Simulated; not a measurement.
**BGeO+ (singlet): one geometry, many settings**

Aim: run BGeO+ (singlet) at one geometry under a spread of methods and options, and see what each costs and gives.

Program: an electronic-structure code, Gaussian basis. Level of theory: the settings change from run to run. These are calculated values, not measurements.

15 further runs of the same task are left out: 7 that didn't finish, 8 set aside as unsound or not needed. Runs told in other sessions of the task aren't counted.

## (1) The system

The geometry is a PBE0/def2-TZVP stationary point (not a proven minimum) of the parent state, kept for this charge and spin. No spin-orbit coupling is included. The filled d shell of Ge may be among the frozen orbitals whatever the setting's name suggests.

3 atoms, charge 1, spin multiplicity 1.

Atoms are counted from 1 here; the program's logs count them from 0.

Bond lengths: Ge1–B2 2.094 Å, B2–O3 1.207 Å. Angles: Ge1–B2–O3 180.0°.

## (2) CISD/cc-pVDZ

in.yaml

```yaml
crystal:
  periodic: [false, false, false]
  atoms:
    - {symbol: Ge, position_ang: [0.000000, 0.000000, 1.798600]}
    - {symbol: B, position_ang: [0.000000, 0.000000, -0.295700]}
    - {symbol: O, position_ang: [0.000000, 0.000000, -1.502900]}
basis:
  gaussian: {orbitals: cc-pVDZ}
total_charge: 1
correlation: {active_space: {ras: {orbitals: [6, 0, 33], electrons: 12, max_holes: 2, max_particles: 2}, fixed_orbitals: true}}
accuracy: high
output: {forces: true}
```

Run with:

```bash
dft run in.yaml --threads 1 --pin off --events-out ev --progress --plain --max-ram 2393MiB
```

The program printed:

```text
Functional definition: HF
  name "HF"
  cite "Fock, Z. Phys. 61, 126 (1930) doi:10.1007/BF01340294"
  parent pbe
  exchange = exact_x
  correlation = 0
1042 factors; integrals over basis functions are off by at most 4.4e-9 eV
mean field evaluation 1: about -59160.7881 eV, gradient 7.4e1 eV
mean field evaluation 2: about -59161.0425 eV, gradient 7.4e1 eV
mean field evaluation 4: about -59172.7628 eV, gradient 1.4e1 eV
mean field evaluation 8: about -59173.8214 eV, gradient 1.2e0 eV
mean field evaluation 16: about -59173.8319 eV, gradient 1.6e-8 eV
mean field evaluation 32: about -59163.9838 eV, gradient 1.7e1 eV
mean field -59173.83189673 eV, -2174.5982127409 hartree, gradient 1.2e-8 eV, S^2 0.000000; 2 other end points of the search recorded, 0 dependent functions left out
reference -59173.83189673 eV, -2174.5982127409 hartree; 22, 22 occupied and 33, 33 virtual orbitals, 1042 factors
state -59181.94454028 eV, -2174.8963468926 hartree
the calculation of the forces begins
Total energy: -59181.94454028 eV, -2174.8963468926 hartree
Atom 0 at     0.000000     0.000000     1.798600 Å, force    -0.000000    -0.000000     0.448299 eV/Å
Atom 1 at     0.000000     0.000000    -0.295700 Å, force     0.000000     0.000000    -1.342959 eV/Å
Atom 2 at     0.000000     0.000000    -1.502900 Å, force     0.000000     0.000000     0.894660 eV/Å
Dipole moment:     0.000000     0.000000     1.003681 e Å
```

Wall time 8.5 s (1 thread of Intel Xeon at 2.80GHz, shared host).

From the report: 15,103 determinants.

## (3) CCSD(T) on UHF/cc-pVDZ

in.yaml: that of step 2 with these lines changed.

```diff
@@ -9,4 +9,5 @@
 total_charge: 1
-correlation: {active_space: {ras: {orbitals: [6, 0, 33], electrons: 12, max_holes: 2, max_particles: 2}, fixed_orbitals: true}}
-accuracy: high
+magnetization: {spin_polarized: true, initial_magnetization: 0}
+correlation: {method: ccsd_t, electrons: valence}
+scf: {omitted_lower_state_checks: [cluster_reference]}
 output: {forces: true}
```

The command is unchanged.

The program printed, shortened:

```text
Functional definition: HF
  name "HF"
  cite "Fock, Z. Phys. 61, 126 (1930) doi:10.1007/BF01340294"
  parent pbe
[...]
589 factors; integrals over basis functions are off by at most 7.9e-4 eV
[...]
mean field -59173.83183372 eV, -2174.5982104254 hartree, gradient 1.2e-6 eV, S^2 0.000000; 12 other end points of the search recorded, 0 dependent functions left out
11 core orbitals not correlated: weight in the atoms' cores, before any rotation towards them, 1.000 or more for the frozen orbitals, at most 0.000 for the correlated occupied ones
reference -59173.83183372 eV, -2174.5982104254 hartree; 11, 11 occupied and 33, 33 virtual orbitals, 589 factors
second order -8.99111390 eV of doubles, -0.00000000 eV of singles
cycle   1  -8.83009824 eV  change    1.6e-1 eV  update   1.4e-1
[...]
cycle  17  -9.42858797 eV  change    9.4e-8 eV  update   6.5e-8
perturbative correction -0.39223861 eV, -0.0144145032 hartree
[...]
Total energy: -59183.65266031 eV, -2174.9591191457 hartree
Atom 0 at     0.000000     0.000000     1.798600 Å, force    -0.000000    -0.000000     0.313108 eV/Å
Atom 1 at     0.000000     0.000000    -0.295700 Å, force     0.000000     0.000000     0.392425 eV/Å
Atom 2 at     0.000000     0.000000    -1.502900 Å, force    -0.000000     0.000000    -0.705533 eV/Å
Dipole moment:     0.000000     0.000000     0.915312 e Å
Checks for a lower state left out: cluster_reference
```

It took 29 s on 1 thread of Intel Xeon at 2.80GHz, shared host.

From the report: ⟨S²⟩ of the determinant 0.000 (pure singlet: 0.00); correlation -9.8208 eV; T1 0.021; largest double amplitude 0.07.

## (4) BCCD(T) on RHF/cc-pVDZ

in.yaml: that of step 3 with these lines changed.

```diff
@@ -9,4 +9,4 @@
 total_charge: 1
-magnetization: {spin_polarized: true, initial_magnetization: 0}
-correlation: {method: ccsd_t, electrons: valence}
+magnetization: {spin_polarized: false}
+correlation: {method: bccd_t, electrons: outside_noble_gas}
 scf: {omitted_lower_state_checks: [cluster_reference]}
```

Same command.

The program printed, shortened:

```text
Functional definition: HF
  name "HF"
  cite "Fock, Z. Phys. 61, 126 (1930) doi:10.1007/BF01340294"
  parent pbe
[...]
589 factors; integrals over basis functions are off by at most 7.9e-4 eV
[...]
mean field -59173.83183372 eV, -2174.5982104254 hartree, gradient 2.9e-6 eV, S^2 0.000000; 2 other end points of the search recorded, 0 dependent functions left out
16 core orbitals not correlated: weight in the atoms' cores, before any rotation towards them, 1.000 or more for the frozen orbitals, at most 0.000 for the correlated occupied ones
reference -59173.83183372 eV, -2174.5982104254 hartree; 6, 6 occupied and 33, 33 virtual orbitals, 589 factors
second order -8.56464377 eV of doubles, -0.00000000 eV of singles
cycle   1  -8.35535527 eV  change    2.1e-1 eV  update   1.4e-1
[...]
cycle  13  -8.94137567 eV  change   -5.5e-6 eV  update   3.1e-6
perturbative correction -0.42450678 eV, -0.0156003363 hartree
[...]
Total energy: -59183.19771616 eV, -2174.9424002567 hartree
Atom 0 at     0.000000     0.000000     1.798600 Å, force    -0.000000    -0.000000     0.397335 eV/Å
Atom 1 at     0.000000     0.000000    -0.295700 Å, force     0.000000     0.000000     0.321085 eV/Å
Atom 2 at     0.000000     0.000000    -1.502900 Å, force    -0.000000    -0.000000    -0.718421 eV/Å
Dipole moment:     0.000000     0.000000     0.919606 e Å
Checks for a lower state left out: cluster_reference
```

It took 6 s on 1 thread of Intel Xeon at 2.80GHz, shared host.

From the report: correlation -9.3659 eV; largest double amplitude 0.07.

## (5) CCSD on UHF/cc-pVDZ

in.yaml

```yaml
crystal:
  periodic: [false, false, false]
  atoms:
    - {symbol: Ge, position_ang: [0.000000, 0.000000, 1.798600]}
    - {symbol: B, position_ang: [0.000000, 0.000000, -0.295700]}
    - {symbol: O, position_ang: [0.000000, 0.000000, -1.502900]}
basis:
  gaussian: {orbitals: cc-pVDZ, point_charges: [{charge: -0.50, position_ang: [3.726, 0.425, 0.058]}]}
total_charge: 1
magnetization: {spin_polarized: true, initial_magnetization: 0}
correlation: {method: ccsd, electrons: outside_noble_gas}
output: {forces: true}
```

Same command.

The program printed, shortened:

```text
Functional definition: HF
  name "HF"
  cite "Fock, Z. Phys. 61, 126 (1930) doi:10.1007/BF01340294"
  parent pbe
[...]
589 factors; integrals over basis functions are off by at most 7.9e-4 eV
[...]
mean field -59175.69508027 eV, -2174.6666834733 hartree, gradient 1.3e-6 eV, S^2 0.000000; 16 other end points of the search recorded, 0 dependent functions left out
determinant -59175.69508027 eV, -2174.6666834733 hartree, with singles and doubles -59184.66555167 eV, -2174.9963422168 hartree
determinant -59173.64325193 eV, -2174.5912801726 hartree, with singles and doubles -59182.13190664 eV, -2174.9032324791 hartree
determinant -59173.53204960 eV, -2174.5871935621 hartree, with singles and doubles -59182.02701275 eV, -2174.8993776997 hartree
determinant -59173.47489063 eV, -2174.5850930089 hartree, with singles and doubles -59180.82993415 eV, -2174.8553858729 hartree
determinant -59173.29432688 eV, -2174.5784574133 hartree, with singles and doubles -59180.63745667 eV, -2174.8483124557 hartree
16 core orbitals not correlated: weight in the atoms' cores, before any rotation towards them, 1.000 or more for the frozen orbitals, at most 0.000 for the correlated occupied ones
reference -59175.69508027 eV, -2174.6666834733 hartree; 6, 6 occupied and 33, 33 virtual orbitals, 589 factors
second order -8.53594860 eV of doubles, -0.00000000 eV of singles
cycle   1  -8.97147232 eV  change   -1.0e-3 eV  update   2.2e-3
[...]
cycle  14  -8.97172923 eV  change   -6.2e-8 eV  update   6.4e-8
[...]
Total energy: -59184.66680950 eV, -2174.9963884413 hartree
Atom 0 at     0.000000     0.000000     1.798600 Å, force     0.404015     0.046083     0.202638 eV/Å
Atom 1 at     0.000000     0.000000    -0.295700 Å, force     0.170315     0.019427    -0.535952 eV/Å
Atom 2 at     0.000000     0.000000    -1.502900 Å, force    -0.128715    -0.014682     0.106826 eV/Å
Dipole moment:     0.095839     0.010932     0.946550 e Å
```

Wall time 32 s (1 thread of Intel Xeon at 2.80GHz, shared host).

From the report: ⟨S²⟩ of the determinant 0.000 (pure singlet: 0.00); correlation -8.9717 eV; T1 0.029; largest double amplitude 0.07.

## (6) CCSDT(Q)/B on RHF/STO-3G

in.yaml

```yaml
crystal:
  periodic: [false, false, false]
  atoms:
    - {symbol: Ge, position_ang: [0.000000, 0.000000, 1.798600]}
    - {symbol: B, position_ang: [0.000000, 0.000000, -0.295700]}
    - {symbol: O, position_ang: [0.000000, 0.000000, -1.502900]}
basis:
  gaussian: {orbitals: STO-3G}
total_charge: 1
magnetization: {spin_polarized: false}
correlation: {method: ccsdt_q_b, electrons: outside_noble_gas}
accuracy: high
```

Launched as before.

The program printed, shortened:

```text
Functional definition: HF
  name "HF"
  cite "Fock, Z. Phys. 61, 126 (1930) doi:10.1007/BF01340294"
  parent pbe
[...]
393 factors; integrals over basis functions are off by at most 2.1e-8 eV
[...]
mean field -58497.70979168 eV, -2149.7511836724 hartree, gradient 2.4e-8 eV, S^2 0.000000; 0 other end points of the search recorded, 0 dependent functions left out; unrestricted orbitals would lower it
16 core orbitals not correlated, not the lowest: weight in the atoms' cores, before any rotation towards them, 0.987 or more for the frozen orbitals, at most 0.007 for the correlated occupied ones
reference -58497.70979168 eV, -2149.7511836724 hartree; 6, 6 occupied and 6, 6 virtual orbitals, 393 factors
second order -4.39065775 eV of doubles, -0.00000000 eV of singles
cycle   1  -4.24250960 eV  change    1.5e-1 eV  update   1.6e-1
[...]
cycle  30  -5.03847140 eV  change   1.6e-10 eV  update  8.2e-10
perturbative correction 0.02030019 eV, 0.0007460182 hartree
Total energy: -58502.72796289 eV, -2149.9355980628 hartree
```

It took 2 s on 1 thread of Intel Xeon at 2.80GHz, shared host.

From the report: correlation -5.0182 eV; T1 0.021; largest double amplitude 0.12.

## (7) CCSD on RHF/def2-SVPD

in.yaml: that of step 6 with these lines changed.

```diff
@@ -7,6 +7,7 @@
 basis:
-  gaussian: {orbitals: STO-3G}
+  gaussian: {orbitals: def2-SVPD}
 total_charge: 1
 magnetization: {spin_polarized: false}
-correlation: {method: ccsdt_q_b, electrons: outside_noble_gas}
+hamiltonian: {pseudopotentials: {relativity: none}}
+correlation: {method: ccsd, electrons: outside_noble_gas, diis_vectors: 4}
 accuracy: high
```

Same command.

The program printed, shortened:

```text
Functional definition: HF
  name "HF"
  cite "Fock, Z. Phys. 61, 126 (1930) doi:10.1007/BF01340294"
  parent pbe
[...]
1398 factors; integrals over basis functions are off by at most 4.4e-9 eV
[...]
mean field -59165.22781949 eV, -2174.2820187343 hartree, gradient 1.7e-8 eV, S^2 0.000000; 2 other end points of the search recorded, 0 dependent functions left out
16 core orbitals not correlated: weight in the atoms' cores, before any rotation towards them, 1.000 or more for the frozen orbitals, at most 0.000 for the correlated occupied ones
reference -59165.22781949 eV, -2174.2820187343 hartree; 6, 6 occupied and 59, 59 virtual orbitals, 1398 factors
second order -8.78741543 eV of doubles, -0.00000000 eV of singles
cycle   1  -8.62663782 eV  change    1.6e-1 eV  update   1.4e-1
[...]
cycle  26  -9.20013224 eV  change  -2.8e-10 eV  update   1.2e-9
Total energy: -59174.42795173 eV, -2174.6201173583 hartree
```

Run time: 13 s. Hardware: 1 thread of Intel Xeon at 2.80GHz, shared host; peak memory 0.29 GiB.

From the report: correlation -9.2001 eV; T1 0.028; largest double amplitude 0.07.

## (8) CISD/cc-pVDZ

in.yaml

```yaml
crystal:
  periodic: [false, false, false]
  atoms:
    - {symbol: Ge, position_ang: [0.000000, 0.000000, 1.798600]}
    - {symbol: B, position_ang: [0.000000, 0.000000, -0.295700]}
    - {symbol: O, position_ang: [0.000000, 0.000000, -1.502900]}
basis:
  gaussian: {orbitals: cc-pVDZ}
total_charge: 1
hamiltonian: {pseudopotentials: {relativity: scalar}}
correlation: {active_space: {ras: {orbitals: [6, 0, 33], electrons: 12, max_holes: 2, max_particles: 2}, fixed_orbitals: true}}
scf: {lower_state_search: full}
```

The command is unchanged.

The program printed:

```text
Functional definition: HF
  name "HF"
  cite "Fock, Z. Phys. 61, 126 (1930) doi:10.1007/BF01340294"
  parent pbe
  exchange = exact_x
  correlation = 0
589 factors; integrals over basis functions are off by at most 7.9e-4 eV
mean field evaluation 1: about -59628.0447 eV, gradient 7.4e1 eV
mean field evaluation 2: about -59628.2859 eV, gradient 7.4e1 eV
mean field evaluation 4: about -59639.9995 eV, gradient 1.4e1 eV
mean field evaluation 8: about -59641.0993 eV, gradient 1.2e0 eV
mean field evaluation 16: about -59641.1099 eV, gradient 3.0e-6 eV
mean field evaluation 32: about -59641.1099 eV, gradient 2.9e-6 eV
mean field -59641.10989853 eV, -2191.7703625746 hartree, gradient 2.9e-6 eV, S^2 0.000000; 2 other end points of the search recorded, 0 dependent functions left out
reference -59641.10989853 eV, -2191.7703625746 hartree; 22, 22 occupied and 33, 33 virtual orbitals, 589 factors
state -59649.22222991 eV, -2192.0684852541 hartree
Total energy: -59649.22222991 eV, -2192.0684852541 hartree
Relativity: scalar
```

Wall time 2.9 s (1 thread of Intel Xeon at 2.80GHz, shared host).

From the report: 15,103 determinants.

## (9) CCSD(T)/cc-pVDZ

in.yaml

```yaml
crystal:
  periodic: [false, false, false]
  atoms:
    - {symbol: Ge, position_ang: [0.000000, 0.000000, 1.798600]}
    - {symbol: B, position_ang: [0.000000, 0.000000, -0.295700]}
    - {symbol: O, position_ang: [0.000000, 0.000000, -1.502900]}
basis:
  gaussian: {orbitals: cc-pVDZ}
total_charge: 1
magnetization: {spin_polarized: false}
hamiltonian: {xc: {name: PBE0}}
correlation: {method: ccsd_t, electrons: outside_noble_gas}
output: {forces: true}
```

Same command.

The program printed, shortened:

```text
Functional definition: PBE0
  name "PBE0"
  cite "Adamo & Barone, J. Chem. Phys. 110, 6158 (1999) doi:10.1063/1.478522"
  cite "Perdew, Burke & Ernzerhof, Phys. Rev. Lett. 77, 3865 (1996) doi:10.1103/PhysRevLett.77.3865"
  parent pbe
[...]
589 factors; integrals over basis functions are off by at most 7.9e-4 eV
[...]
mean field -59221.53208835 eV, -2176.3511624505 hartree, gradient 1.9e-6 eV, S^2 0.000000; 0 other end points of the search recorded, 0 dependent functions left out
16 core orbitals not correlated: weight in the atoms' cores, before any rotation towards them, 1.000 or more for the frozen orbitals, at most 0.000 for the correlated occupied ones
reference -59173.29063584 eV, -2174.5783217701 hartree; 6, 6 occupied and 33, 33 virtual orbitals, 589 factors
second order -9.17183761 eV of doubles, -0.33178071 eV of singles
cycle   1  -8.59280661 eV  change    8.8e-1 eV  update   1.8e-1
[...]
cycle  13  -9.32886109 eV  change   -2.0e-6 eV  update   2.4e-6
perturbative correction -0.43401638 eV, -0.0159498078 hartree
[...]
Total energy: -59183.05351331 eV, -2174.9371008996 hartree
Atom 0 at     0.000000     0.000000     1.798600 Å, force    -0.000000    -0.000000     0.411965 eV/Å
Atom 1 at     0.000000     0.000000    -0.295700 Å, force     0.000000     0.000000     0.334085 eV/Å
Atom 2 at     0.000000     0.000000    -1.502900 Å, force    -0.000000    -0.000000    -0.746049 eV/Å
Dipole moment:     0.000000     0.000000     0.917862 e Å
```

It took 7 s on 1 thread of Intel Xeon at 2.80GHz, shared host.

From the report: correlation -9.7629 eV; T1 0.015; largest double amplitude 0.07. The orbitals are Kohn-Sham ones, so correlation energy and T1 don't compare with those on Hartree-Fock orbitals.

## (10) CCSD(T) on UHF/def2-SVP

in.yaml

```yaml
crystal:
  periodic: [false, false, false]
  atoms:
    - {symbol: Ge, position_ang: [0.000000, 0.000000, 1.798600]}
    - {symbol: B, position_ang: [0.000000, 0.000000, -0.295700]}
    - {symbol: O, position_ang: [0.000000, 0.000000, -1.502900]}
basis:
  gaussian: {orbitals: def2-SVP, fitting: {mean_field: def2-universal-jkfit}}
total_charge: 1
magnetization: {spin_polarized: true, initial_magnetization: 0}
correlation: {method: ccsd_t, electrons: valence}
accuracy: high
```

Same command.

The program printed, shortened:

```text
Functional definition: HF
  name "HF"
  cite "Fock, Z. Phys. 61, 126 (1930) doi:10.1007/BF01340294"
  parent pbe
[...]
418 factors; integrals over basis functions are off by at most 9.6e-2 eV
[...]
mean field -59165.11273622 eV, -2174.2777895022 hartree, gradient 3.0e-8 eV, S^2 0.000000; 13 other end points of the search recorded, 0 dependent functions left out
determinant -59165.11273622 eV, -2174.2777895022 hartree, with singles and doubles -59177.34674458 eV, -2174.7273810171 hartree
determinant -59163.07353181 eV, -2174.2028501223 hartree, with singles and doubles -59174.82947541 eV, -2174.6348730813 hartree
determinant -59162.66823755 eV, -2174.1879558333 hartree, with singles and doubles -59173.30835909 eV, -2174.5789730877 hartree
11 core orbitals not correlated: weight in the atoms' cores, before any rotation towards them, 1.000 or more for the frozen orbitals, at most 0.000 for the correlated occupied ones
reference -59165.11273622 eV, -2174.2777895022 hartree; 11, 11 occupied and 38, 38 virtual orbitals, 418 factors
second order -12.08649497 eV of doubles, -0.00000000 eV of singles
cycle   1  -12.23618556 eV  change   -2.2e-3 eV  update   2.1e-3
[...]
cycle  19  -12.23607753 eV  change    1.6e-9 eV  update   1.5e-9
perturbative correction -0.46365664 eV, -0.0170390672 hartree
Total energy: -59177.81247039 eV, -2174.7444961248 hartree
```

Run time: 43 s. Hardware: 1 thread of Intel Xeon at 2.80GHz, shared host.

From the report: ⟨S²⟩ of the determinant 0.000 (pure singlet: 0.00); correlation -12.6997 eV; T1 0.021; largest double amplitude 0.07.

## (11) All runs side by side

Where basis and cores are those of an earlier RCCSDT(Q)/cc-pVDZ run (-59183.2676 eV), and the records show the same count of frozen orbitals and kind of state, the miss against it is given; a blank cell means that this couldn't be shown.

```csv
level,correlated,functions,energy (eV),from RCCSDT(Q) (meV),time
CISD/cc-pVDZ,outside noble gas,55,-59181.9445,1323.0,8.5 s
CCSD(T) on UHF/cc-pVDZ,valence,55,-59183.6527,,29 s
BCCD(T) on RHF/cc-pVDZ,outside noble gas,55,-59183.1977,69.9,6 s
CCSD on UHF/cc-pVDZ (beside a point charge),outside noble gas,55,-59184.6668,,32 s
CCSDT(Q)/B on RHF/STO-3G,outside noble gas,28,-58502.7280,,2 s
CCSD on RHF/def2-SVPD,outside noble gas,81,-59174.4280,,13 s
CISD/cc-pVDZ (relativity set),outside noble gas,55,-59649.2222,,2.9 s
CCSD(T)/cc-pVDZ (on PBE0 orbitals),outside noble gas,55,-59183.0535,214.1,7 s
CCSD(T) on UHF/def2-SVP,valence,60,-59177.8125,,43 s
```

## (12) Results

```
quantity                          value
    runs                              9
quickest  CCSDT(Q)/B on RHF/STO-3G, 2 s
 slowest  CCSD(T) on UHF/def2-SVP, 43 s
```

**Reading.** Total energies in different bases, with other cores or another treatment of relativity can't be set against each other. «valence» and «outside noble gas» are the program's key words; the logs give how many orbitals each freezes, and for Ga to Kr the 3d shell needn't follow the word's plain sense. CCSD(T) on UHF/def2-SVP took 21 times as long as CCSDT(Q)/B on RHF/STO-3G; the jobs differ in more than the method. Among the correlated runs with a miss given, it spans +70 to +1323 meV. Cores frozen from Kohn-Sham orbitals shift the total energy.
